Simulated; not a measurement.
# SiO2: tests of the settings, part 4 of 4

The task, for SiO2: relax the cell with several choices of dispersion correction.

DFT PBE, scalar-relativistic, plane waves, PAW for the base; runs at other levels say so in their headings and inputs. Earlier steps stand in the parts before. Steps at another level of theory say so in their titles or inputs.

**6. Relaxation, dispersion correction: r2SCAN, rVV10**

Contents of input.yaml:

```yaml
crystal:
  lattice:
    - [3.9755720963, 2.29529762, 2.6165425814]
    - [-3.9755720963, 2.29529762, 2.6165425814]
    - [0.0, -4.59059524, 2.6165425814]
  atoms:
    - { symbol: Si, position: [0.71567092, 0.28432908, 0.5] }
    - { symbol: Si, position: [0.5, 0.71567092, 0.28432908] }
    - { symbol: Si, position: [0.28432908, 0.5, 0.71567092] }
    - { symbol: O, position: [0.30948823, 0.69051177, 0.5] }
    - { symbol: O, position: [0.5, 0.30948823, 0.69051177] }
    - { symbol: O, position: [0.69051177, 0.5, 0.30948823] }
    - { symbol: O, position: [0.0, 0.333518335, 0.666481665] }
    - { symbol: O, position: [0.666481665, 0.0, 0.333518335] }
    - { symbol: O, position: [0.333518335, 0.666481665, 0.0] }
basis:
  ecutwfc: 500
kpoints:
  mp_grid: { grid: [6, 6, 6] }
hamiltonian:
  xc: r2scan
  dispersion: rvv10
scf:
  occupations: { method: gaussian, width: 0.02 }
output:
  forces: true
  stress: true
  eigenvalues: true
relax:
  adjacent_minimum: "off"
  f_tol: 0.01
  max_steps: 60
  cell: { stress_tol: 0.05 }
```

Run with:

```bash
dft run input.yaml --threads 2 --pin off --max-ram 5120MiB --backend cpu --events-out ev --progress --plain --runs-dir out
```

Standard output:

```text
Warning: RAYON_NUM_THREADS=2 ignored (pool sized by the plan → 2); use --threads N
Engine: dft, x86_64-unknown-linux-gnu
Pseudopotentials: kind: paw
Pseudopotential: Si, paw, valence charge 4, recommended cutoff 500 eV (meta_gga), Si.paw
Pseudopotential: O, paw, valence charge 6, recommended cutoff 500 eV (meta_gga), O.paw
Functional definition: r2SCAN+rVV10
  parameter k0 = 0.174
  parameter k1 = 0.065
  parameter a1 = 4.9479
  exchange = r2scan_x(k0 = k0, k1 = k1, a1 = a1)
  correlation = r2scan_c + rvv10(11.95, 0.0093)
Crystal: 9 atoms, lattice volume = 143.258 Å³
Basis set: ecut = 500 eV, 3651 PW (Γ), exchange–correlation on 180×180×180 points (64 copies of the dense FFT grid, shifted against one another)
Bands: 33, of which v1, the nominal top of the filled ones, is band 24 counted from 1 (23 counted from 0)
Symmetry: 6 space group operations
Space group: R32 (ITA 155), of the structure as read, at distance tolerance 5.2e-5 Å
k-points: 32 of 216 (time reversal used)
Non-local potential: Si, projectors of the file, l = 0: 2, l = 1: 2, l = 2: 2
Non-local potential: O, projectors of the file, l = 0: 2, l = 1: 2, l = 2: 1
PAW form: soft (Blöchl's): semilocal exchange-correlation on the pseudo side does not see the compensation charge
rVV10 density: all electrons in the spheres
PAW frozen core: Si, regenerated for the run's functional (the file was generated under x = pbe(κ = 0.804, μ = 0.2195149727645171), c = pbe(β = 0.06672455060314922))
PAW frozen core: O, regenerated for the run's functional (the file was generated under x = pbe(κ = 0.804, μ = 0.2195149727645171), c = pbe(β = 0.06672455060314922))
PAW one-centre angular grid: Si, 302 points (default); XC on 160 Gauss nodes
PAW one-centre angular grid: O, 302 points (default); XC on 160 Gauss nodes
Initial density: superposition of atomic densities (neutral atoms: chi_scale 0, normalization atom), corrected by the library's trained network
Initial wavefunctions: pseudopotential atomic-orbital guess
Functional: x = r2scan, c = r2scan + rvv10(b = 11.95, C = 0.0093); τ floored in thin density (d = 2e-4 eV/Å³)
SCF iter   1: F=—  HF=-5336.330382 eV  |F-HF|=—  |Δ(HF+E_count)|=         —  Δρ=5.88e-3  dr2=5.27e-2  dr2_τ=7.73e-1  ethr=1.77e-3  ⟨swp⟩=7.5  Hψ=5625  notcnv=0  defer=7
preconditioner: auto → Resta (q_TF=auto, 2.274 Å⁻¹)  ε∞=2.5  [insulator: Δε(μ)=6.284 eV  Ē_g=17.747 eV  σ=0.020 eV  W_gap=1.00  n_scr=24 (ndim 8)  ℏωp=21.5 eV  f_vac=0.297  D(μ)=0.00/eV (n_scr^D=0)  ε∞_Penn≈2.5]
SCF iter   2: F=—  HF=-5336.589270 eV  |F-HF|=—  |Δ(HF+E_count)|=   2.59e-1  Δρ=4.10e-3  dr2=1.77e-2  dr2_τ=1.11e-3  ethr=1.10e-4  ⟨swp⟩=3.3  Hψ=2478  notcnv=0  defer=94
SCF iter   3: F=—  HF=-5336.586906 eV  |F-HF|=—  |Δ(HF+E_count)|=   2.36e-3  Δρ=1.01e-3  dr2=8.39e-4  dr2_τ=2.89e-4  ethr=3.68e-5  ⟨swp⟩=2.5  Hψ=1756  notcnv=0  defer=94
SCF iter   4: F=—  HF=-5336.586887 eV  |F-HF|=—  |Δ(HF+E_count)|=   1.88e-5  Δρ=3.75e-4  dr2=1.25e-4  dr2_τ=1.86e-5  ethr=1.75e-6  ⟨swp⟩=2.0  Hψ=1870  notcnv=0  defer=94
SCF iter   5: F=—  HF=-5336.586889 eV  |F-HF|=—  |Δ(HF+E_count)|=   2.17e-6  Δρ=9.89e-5  dr2=1.10e-5  dr2_τ=7.33e-7  ethr=2.61e-7  ⟨swp⟩=2.0  Hψ=1530  notcnv=0  defer=94
SCF iter   6: F=—  HF=-5336.586811 eV  |F-HF|=—  |Δ(HF+E_count)|=   7.77e-5  Δρ=3.38e-5  dr2=2.06e-6  dr2_τ=6.87e-8  ethr=2.30e-8  ⟨swp⟩=2.0  Hψ=1504  notcnv=0  defer=94
SCF iter   7: F=—  HF=-5336.586813 eV  |F-HF|=—  |Δ(HF+E_count)|=   1.71e-6  Δρ=1.37e-5  dr2=2.59e-7  dr2_τ=2.29e-8  ethr=4.30e-9  ⟨swp⟩=2.0  Hψ=1698  notcnv=0  defer=94
SCF iter   8: F=-5336.586813 eV  HF=-5336.586813 eV  |F-HF|=1.37e-8  |Δ(HF+E_count)|=   1.40e-7  Δρ=4.03e-6  dr2=2.48e-8  dr2_τ=2.65e-10  ethr=2.08e-10  ⟨swp⟩=11.3  Hψ=5211  notcnv=0
SCF 1 converged in 8 iterations: F = -5336.586813 eV  dr2 = 2.48e-8
relax step   1: F+E_penalty+E_count = -5336.58681324 eV  Δ(F+E_penalty+E_count) = +0.000e0 eV  max|allowed force component| = 9.522e-2 eV/Å  Δτ_max = 0.0000 Å  P = -0.401 GPa  Ω = 143.258 Å³  (8 SCF iters, dr2 threshold 1.00e-7 eV, accepted)
Crystal: 9 atoms, lattice volume = 142.908 Å³
rVV10 density: all electrons in the spheres
Initial density: handed on by an earlier stage of this run
Initial wavefunctions: those handed on with the density
iter 1 solved again at ethr=4.41e-7 eV; its pass at ethr=3.10e-3 eV (dr2=2.12e-4 eV) is discarded
SCF iter   1: F=—  HF=-5336.587633 eV  |F-HF|=—  |Δ(HF+E_count)|=         —  Δρ=3.80e-4  dr2=1.90e-4  dr2_τ=1.27e-3  ethr=4.41e-7  ⟨swp⟩=3.2  Hψ=5357  notcnv=0
preconditioner: auto → Resta (q_TF=auto, 2.275 Å⁻¹)  ε∞=2.5  [insulator: Δε(μ)=6.234 eV  Ē_g=17.693 eV  σ=0.020 eV  W_gap=1.00  n_scr=24 (ndim 8)  ℏωp=21.5 eV  f_vac=0.292  D(μ)=0.00/eV (n_scr^D=0)  ε∞_Penn≈2.5]
SCF iter   2: F=—  HF=-5336.587916 eV  |F-HF|=—  |Δ(HF+E_count)|=   2.82e-4  Δρ=1.86e-4  dr2=3.32e-5  dr2_τ=4.02e-6  ethr=3.96e-7  ⟨swp⟩=2.3  Hψ=2123  notcnv=0
SCF iter   3: F=—  HF=-5336.587914 eV  |F-HF|=—  |Δ(HF+E_count)|=   1.64e-6  Δρ=5.82e-5  dr2=4.77e-6  dr2_τ=4.64e-7  ethr=6.91e-8  ⟨swp⟩=2.0  Hψ=1621  notcnv=0
SCF iter   4: F=-5336.587915 eV  HF=-5336.587915 eV  |F-HF|=2.79e-7  |Δ(HF+E_count)|=   4.96e-7  Δρ=1.16e-5  dr2=2.41e-7  dr2_τ=8.60e-9  ethr=1.25e-9  ⟨swp⟩=6.3  Hψ=6053  notcnv=0
SCF 2 converged in 4 iterations: F = -5336.587915 eV  dr2 = 2.41e-7
relax step   2: F+E_penalty+E_count = -5336.58791483 eV  Δ(F+E_penalty+E_count) = -1.102e-3 eV  max|allowed force component| = 6.109e-2 eV/Å  Δτ_max = 0.0022 Å  P = -0.199 GPa  Ω = 142.908 Å³  energy of the carried Pulay correction = +1.127e-4 eV  (4 SCF iters, dr2 threshold 6.02e-7 eV, accepted)
Crystal: 9 atoms, lattice volume = 142.131 Å³
Basis set: ecut = 500 eV, 3627 PW (Γ), exchange–correlation on 180×180×180 points (64 copies of the dense FFT grid, shifted against one another)
rVV10 density: all electrons in the spheres
iter 1 solved again at ethr=2.43e-6 eV; its pass at ethr=3.10e-3 eV (dr2=1.17e-3 eV) is discarded
SCF iter   1: F=—  HF=-5336.588278 eV  |F-HF|=—  |Δ(HF+E_count)|=         —  Δρ=9.64e-4  dr2=1.14e-3  dr2_τ=1.27e-2  ethr=2.43e-6  ⟨swp⟩=3.4  Hψ=5685  notcnv=0
preconditioner: auto → Resta (q_TF=auto, 2.277 Å⁻¹)  ε∞=2.5  [insulator: Δε(μ)=6.249 eV  Ē_g=17.725 eV  σ=0.020 eV  W_gap=1.00  n_scr=24 (ndim 8)  ℏωp=21.6 eV  f_vac=0.289  D(μ)=0.00/eV (n_scr^D=0)  ε∞_Penn≈2.5]
SCF iter   2: F=—  HF=-5336.589344 eV  |F-HF|=—  |Δ(HF+E_count)|=   1.07e-3  Δρ=5.42e-4  dr2=2.72e-4  dr2_τ=2.40e-5  ethr=2.37e-6  ⟨swp⟩=3.5  Hψ=2301  notcnv=0
SCF iter   3: F=—  HF=-5336.589325 eV  |F-HF|=—  |Δ(HF+E_count)|=   1.96e-5  Δρ=1.45e-4  dr2=2.76e-5  dr2_τ=6.06e-6  ethr=5.67e-7  ⟨swp⟩=2.0  Hψ=1569  notcnv=0
SCF iter   4: F=—  HF=-5336.589242 eV  |F-HF|=—  |Δ(HF+E_count)|=   8.28e-5  Δρ=4.14e-5  dr2=2.49e-6  dr2_τ=8.35e-8  ethr=5.76e-8  ⟨swp⟩=2.1  Hψ=1656  notcnv=0
SCF iter   5: F=—  HF=-5336.589244 eV  |F-HF|=—  |Δ(HF+E_count)|=   2.15e-6  Δρ=2.18e-5  dr2=7.41e-7  dr2_τ=4.87e-8  ethr=5.19e-9  ⟨swp⟩=2.0  Hψ=1653  notcnv=0
SCF iter   6: F=-5336.589244 eV  HF=-5336.589244 eV  |F-HF|=3.51e-8  |Δ(HF+E_count)|=   1.50e-7  Δρ=5.47e-6  dr2=4.72e-8  dr2_τ=1.28e-9  ethr=4.86e-10  ⟨swp⟩=7.8  Hψ=5154  notcnv=0
SCF 3 converged in 6 iterations: F = -5336.589244 eV  dr2 = 4.72e-8
relax step   3: F+E_penalty+E_count = -5336.58924428 eV  Δ(F+E_penalty+E_count) = -1.329e-3 eV  max|allowed force component| = 1.933e-2 eV/Å  Δτ_max = 0.0067 Å  P = +0.058 GPa  Ω = 142.131 Å³  energy of the carried Pulay correction = +3.638e-4 eV  (6 SCF iters, dr2 threshold 2.33e-7 eV, accepted)
Crystal: 9 atoms, lattice volume = 142.003 Å³
rVV10 density: all electrons in the spheres
iter 1 solved again at ethr=2.56e-7 eV; its pass at ethr=3.10e-3 eV (dr2=1.23e-4 eV) is discarded
SCF iter   1: F=—  HF=-5336.589281 eV  |F-HF|=—  |Δ(HF+E_count)|=         —  Δρ=3.72e-4  dr2=1.52e-4  dr2_τ=2.40e-3  ethr=2.56e-7  ⟨swp⟩=3.5  Hψ=5180  notcnv=0
preconditioner: auto → Resta (q_TF=auto, 2.277 Å⁻¹)  ε∞=2.5  [insulator: Δε(μ)=6.220 eV  Ē_g=17.704 eV  σ=0.020 eV  W_gap=1.00  n_scr=24 (ndim 8)  ℏωp=21.6 eV  f_vac=0.289  D(μ)=0.00/eV (n_scr^D=0)  ε∞_Penn≈2.5]
SCF iter   2: F=—  HF=-5336.589475 eV  |F-HF|=—  |Δ(HF+E_count)|=   1.94e-4  Δρ=2.18e-4  dr2=5.16e-5  dr2_τ=2.19e-6  ethr=2.56e-7  ⟨swp⟩=2.3  Hψ=2119  notcnv=0
SCF iter   3: F=—  HF=-5336.589464 eV  |F-HF|=—  |Δ(HF+E_count)|=   1.10e-5  Δρ=6.93e-5  dr2=4.27e-6  dr2_τ=7.35e-7  ethr=1.08e-7  ⟨swp⟩=2.0  Hψ=1658  notcnv=0
SCF iter   4: F=—  HF=-5336.589373 eV  |F-HF|=—  |Δ(HF+E_count)|=   9.13e-5  Δρ=2.71e-5  dr2=6.02e-7  dr2_τ=4.16e-8  ethr=8.90e-9  ⟨swp⟩=2.0  Hψ=1634  notcnv=0
SCF iter   5: F=—  HF=-5336.589373 eV  |F-HF|=—  |Δ(HF+E_count)|=   2.52e-7  Δρ=1.08e-5  dr2=1.79e-7  dr2_τ=1.43e-8  ethr=1.25e-9  ⟨swp⟩=2.0  Hψ=1763  notcnv=0
SCF iter   6: F=-5336.589373 eV  HF=-5336.589373 eV  |F-HF|=5.65e-9  |Δ(HF+E_count)|=   2.16e-8  Δρ=2.81e-6  dr2=1.23e-8  dr2_τ=2.07e-10  ethr=4.87e-11  ⟨swp⟩=4.8  Hψ=4994  notcnv=0
SCF 4 converged in 6 iterations: F = -5336.589373 eV  dr2 = 1.23e-8
relax step   4: F+E_penalty+E_count = -5336.58937284 eV  Δ(F+E_penalty+E_count) = -1.286e-4 eV  max|allowed force component| = 3.905e-3 eV/Å  Δτ_max = 0.0041 Å  P = -0.001 GPa  Ω = 142.003 Å³  energy of the carried Pulay correction = +4.053e-4 eV  (6 SCF iters, dr2 threshold 2.34e-8 eV, accepted)
rVV10 density: all electrons in the spheres
Initial wavefunctions: pseudopotential atomic-orbital guess (no wavefunctions were taken with the density)
iter 1 solved again at ethr=3.23e-7 eV; its pass at ethr=3.10e-3 eV (dr2=1.55e-4 eV) is discarded
SCF iter   1: F=—  HF=-5336.589010 eV  |F-HF|=—  |Δ(HF+E_count)|=         —  Δρ=2.73e-5  dr2=1.02e-7  dr2_τ=3.52e-7  ethr=3.23e-7  ⟨swp⟩=3.5  Hψ=8761  notcnv=0
eigensolver tolerance schedule: the retry pair's looser diagonalisation over-reported the residual by 1525.36 of it (diagonalisation noise at 0.19 of the residual, at the tolerance the schedule requests for it); recorded, not acted on — ethr = c·dr2/N_el stays at c = 1.0e-1
preconditioner: auto → Resta (q_TF=auto, 2.277 Å⁻¹)  ε∞=2.5  [insulator: Δε(μ)=6.214 eV  Ē_g=17.700 eV  σ=0.020 eV  W_gap=1.00  n_scr=24 (ndim 8)  ℏωp=21.6 eV  f_vac=0.289  D(μ)=0.00/eV (n_scr^D=0)  ε∞_Penn≈2.5]
SCF iter   2: F=—  HF=-5336.588928 eV  |F-HF|=—  |Δ(HF+E_count)|=   8.22e-5  Δρ=1.41e-5  dr2=2.69e-8  dr2_τ=6.43e-8  ethr=2.12e-10  ⟨swp⟩=3.2  Hψ=2065  notcnv=0
SCF iter   3: F=—  HF=-5336.588928 eV  |F-HF|=—  |Δ(HF+E_count)|=   2.84e-7  Δρ=2.41e-6  dr2=5.22e-9  dr2_τ=1.13e-9  ethr=5.61e-11  ⟨swp⟩=2.0  Hψ=1824  notcnv=0
SCF iter   4: F=—  HF=-5336.588928 eV  |F-HF|=—  |Δ(HF+E_count)|=   1.30e-9  Δρ=5.97e-7  dr2=2.48e-10  dr2_τ=7.13e-11  ethr=1.09e-11  ⟨swp⟩=2.0  Hψ=1644  notcnv=0
SCF iter   5: F=-5336.588928 eV  HF=-5336.588928 eV  |F-HF|=3.64e-12  |Δ(HF+E_count)|=  1.33e-10  Δρ=1.43e-7  dr2=2.47e-11  dr2_τ=3.36e-12  ethr=1.00e-12  ⟨swp⟩=5.9  Hψ=4206  notcnv=0
SCF 5 converged in 5 iterations: F = -5336.588928 eV  dr2 = 2.47e-11
relax step   5: F+E_penalty+E_count = -5336.58892787 eV  Δ(F+E_penalty+E_count) = +4.450e-4 eV  max|allowed force component| = 3.910e-3 eV/Å  Δτ_max = 0.0000 Å  P = +0.003 GPa  Ω = 142.003 Å³  stress off target by 2.50e-2 GPa  SCF on the basis re-selected at this cell (its energy is not comparable with the rows above)  (5 SCF iters)
basis re-selected at this cell: Δ(F+E_penalty+E_count) = +4.450e-4 eV, ΔP = +0.004 GPa vs the last step (what re-selecting the basis moved, of the pressure what is left beyond the Pulay correction that the steps carried, after the strain that the cell walked since its last selection, with what the two solves' SCF thresholds leave and, on support functions, any second-order correction that the steps lacked; it is no measure of the basis error at this ecutwfc). This SCF's stress stands 2.50e-2 GPa from its target on what of the cell is left free (relax.cell.stress_tol is 5.00e-2 GPa) and its largest allowed force component is 3.91e-3 eV/Å (relax.f_tol is 1.00e-2 eV/Å): within both
SCF converged after 5 iterations
Free energy (F): -5336.588928 eV
Harris-Foulkes:  -5336.588928 eV  (|F-HF|=3.64e-12)
Internal energy: -5336.588928 eV  (E = F + TS)
E sigma→0 (E₀):  -5336.588928 eV
Fermi energy:    3.068854 eV
--- Per-component energies (eV) ---
  E_band       = -340.254964
  E_kinetic    = 1214.732437
  E_local      = -3820.809401  (includes V_loc(G=0)·N_el)
  E_nonlocal   = 353.979116
  E_hartree    = 1446.618816
  E_xc         = -596.885865
  E_vxc        = -793.650029  (∫ρ·V_xc dr)
  E_paw        = -2525.245195  (= ΣΔE_a)
  E_vpaw       = -238.084712  (= ΣTr[D̂ρ^β])
  E_aug_tail   = 0.004762  (compensation charges beyond the density's cutoff)
  E_vtau       = 50.335390  (kinetic-family band-sum trace: ∫τ·v_τ [+ j·A + Jᵃ·Aᵃ] dr)
  E_ewald      = -1408.562653
  E_core_change = -0.420944  (= ΣΔE_core)
  E_smearing   = -0.000000  (= −TS)
  E_closure    = 0.000000  (closes the sum)
  Σ components = -5336.588928   (vs F -5336.588928, Δ=0.00e0)
--- Forces (eV/Å), atoms counted from 1 ---
  atom   1  Si    -0.00017810    -0.00000000     0.00000000
  atom   2  Si     0.00008905    -0.00015424    -0.00000000
  atom   3  Si     0.00008905     0.00015424     0.00000000
  atom   4  O      0.00015990     0.00000000     0.00000000
  atom   5  O     -0.00007995     0.00013847     0.00000000
  atom   6  O     -0.00007995    -0.00013847    -0.00000000
  atom   7  O     -0.00195494     0.00338605     0.00000000
  atom   8  O     -0.00195494    -0.00338605     0.00000000
  atom   9  O      0.00390987     0.00000000    -0.00000000
  max |Σ_I F_I| component: 8.15e-17 eV/Å
--- Stress (GPa, compression-positive) ---
       -0.008695      -0.000000      -0.000000
       -0.000000      -0.008695      -0.000000
       -0.000000      -0.000000       0.024974
  P = ⅓ Tr σ = 0.0025 GPa (0.025 kbar)
--- Band table (eV; the first three rows and the last of 32) ---
  k-point 0: bands = ["-20.3902", "-18.8365", "-18.8365", "-18.4126", "-18.2657", "-18.2657", "-8.3836", "-8.3836", "-5.7522", "-5.0132", "-5.0132", "-4.6211", "-3.8526", "-2.6927", "-2.6927", "-1.8804", "-1.7987", "-1.7987", "-1.7581", "-0.9188", "-0.9188", "-0.3985", "-0.3985", "-0.0382", "6.1759", "9.6596", "10.2752", "10.4705", "10.4705", "11.1370", "11.1370", "11.7992", "11.8810"]
  k-point 1: bands = ["-20.3423", "-19.0627", "-18.6829", "-18.4015", "-18.2996", "-18.2321", "-8.6565", "-7.9676", "-5.7452", "-5.1084", "-4.9686", "-4.6645", "-3.8375", "-2.7325", "-2.6165", "-2.0241", "-1.8199", "-1.7889", "-1.6991", "-0.9583", "-0.9024", "-0.5927", "-0.2701", "-0.1047", "6.4398", "9.4490", "10.2460", "10.5072", "10.6474", "11.0292", "11.3434", "11.8190", "11.9233"]
  k-point 2: bands = ["-20.2238", "-19.3088", "-18.6080", "-18.3682", "-18.3153", "-18.2244", "-8.8022", "-7.4801", "-5.7597", "-5.2420", "-4.9526", "-4.7635", "-3.8111", "-2.7609", "-2.5168", "-2.2870", "-1.7694", "-1.7455", "-1.6793", "-1.0152", "-0.9331", "-0.8021", "-0.2892", "-0.1189", "7.1287", "8.9202", "9.8803", "10.5659", "10.9725", "11.2788", "11.7474", "11.9428", "12.1124"]
  k-point 31: bands = ["-19.5096", "-19.4423", "-19.4423", "-18.3566", "-18.2361", "-18.2361", "-7.5609", "-6.7888", "-6.7888", "-5.6107", "-4.9193", "-4.9193", "-3.7909", "-2.9207", "-2.4376", "-2.4376", "-2.1718", "-1.2121", "-1.2121", "-1.0739", "-1.0739", "-1.0634", "-0.8396", "-0.8396", "9.0544", "9.5775", "10.3831", "10.3831", "10.9448", "10.9448", "11.7522", "11.8603", "13.1054"]
--- Relaxed structure (4 steps of the walk, 4 accepted, 1 SCFs on fresh bases) ---
  F+E_penalty+E_count = -5336.58892787 eV   max|allowed force component| = 3.910e-3 eV/Å   (the final SCF, on the basis selected at the relaxed cell)
  cell:  # Å, volume = 142.0028 Å³
    - [3.9568313091705236, 2.2844776214875413, 2.618250628259647]
    - [-3.9568313091705236, 2.2844776214875413, 2.618250628259647]
    - [-1.601681528628159e-18, -4.568955242975083, 2.618250628259647]
  atoms:
    - { symbol: Si, position: [0.7161362619208365, 0.2838637380791636, 0.5] }
    - { symbol: Si, position: [0.5, 0.7161362619208365, 0.28386373807916354] }
    - { symbol: Si, position: [0.28386373807916354, 0.49999999999999994, 0.7161362619208365] }
    - { symbol: O, position: [0.30827139193266495, 0.6917286080673349, 0.5000000000000001] }
    - { symbol: O, position: [0.5, 0.308271391932665, 0.6917286080673349] }
    - { symbol: O, position: [0.6917286080673349, 0.49999999999999994, 0.30827139193266495] }
    - { symbol: O, position: [-5.551115123125783e-17, 0.331952590150562, 0.668047409849438] }
    - { symbol: O, position: [0.6680474098494379, 0.0, 0.33195259015056205] }
    - { symbol: O, position: [0.33195259015056205, 0.668047409849438, -5.551115123125783e-17] }
```

Run time: 68 s. Hardware: 2 threads of Intel Xeon Platinum 8488C (Sapphire Rapids), shared host; peak memory 0.86 GiB.

Step by step:

```
step  E - E(step 1) (eV/cell)  largest force component (eV/Å)  pressure (GPa)  volume (Å³)
   1                   0.0000                          0.0952           -0.40       143.26
   2                  -0.0011                          0.0611           -0.20       142.91
   3                  -0.0024                          0.0193            0.06       142.13
   4                  -0.0026                          0.0039            0.00       142.00
   5                  -0.0021                          0.0039            0.00       142.00
```

Step 1 is the start. Step 5 repeats the geometry before it on a plane-wave basis chosen anew for that cell, so its energy need not be comparable with the rows above.

Lengths and angles in the start's conventional setting:

|  | before | after | change |
| --- | --- | --- | --- |
| a (Å) | 7.951 | 7.914 | -0.5 % |
| b (Å) | 7.951 | 7.914 | -0.5 % |
| c (Å) | 7.850 | 7.855 | +0.1 % |
| volume (Å³/atom) | 15.92 | 15.78 | -0.9 % |
| shortest distance (Å) | 1.608 | 1.608 | 0.0 % |
| space group (0.01 Å) | R32 | R32 | same |

Forces and stress were held to the start's 6 operations: a distortion of lower symmetry was not tested.

Result: -592.9543 eV/atom at zero smearing, volume 15.78 Å³/atom and a gap of 6.21 eV on the mesh.

**7. Summary: the dispersion correction of a full relaxation**

Each run relaxed cell and atoms to zero pressure from the same start. Lengths are those of the conventional cell, space group R32.

```tsv
dispersion correction	a (Å)	c (Å)	volume (Å³/atom)	volume against the start	gap on the mesh (eV)	CPU time
PBE, none	8.040	7.896	16.37	+2.9 %	5.57	85 s
PBE, D3(BJ)	7.954	7.902	16.03	+0.7 %	5.58	93 s
PBE, D3(BJ)+ATM	7.961	7.901	16.06	+0.9 %	5.58	90 s
PBE, D4	7.942	7.904	15.99	+0.5 %	5.59	81 s
r2SCAN, none	7.956	7.848	15.93	+0.1 %	6.36	81 s
r2SCAN, rVV10	7.914	7.855	15.78	-0.9 %	6.21	2.2 min
```

CPU times come from a shared host, so they are rough.

**8. Summary of results**

The summary covers parts 1 to 4.

| quantity | value |
| --- | --- |
| relaxed volume by dispersion correction (Å³/atom) | PBE, none: 16.37; PBE, D3(BJ): 16.03; PBE, D3(BJ)+ATM: 16.06; PBE, D4: 15.99; r2SCAN, none: 15.93; r2SCAN, rVV10: 15.78 |

What this shows: The relaxed volumes span 3.8 %, from r2SCAN, rVV10 (smallest) to PBE, none (largest). The pair corrections change the volume by up to -2.3 %; an added attraction shrinks any cell somewhat, needed or not. The listed cell is far from this method's equilibrium (4.1 GPa, forces up to 0.42 eV/Å), so its values are not those of the relaxed crystal.
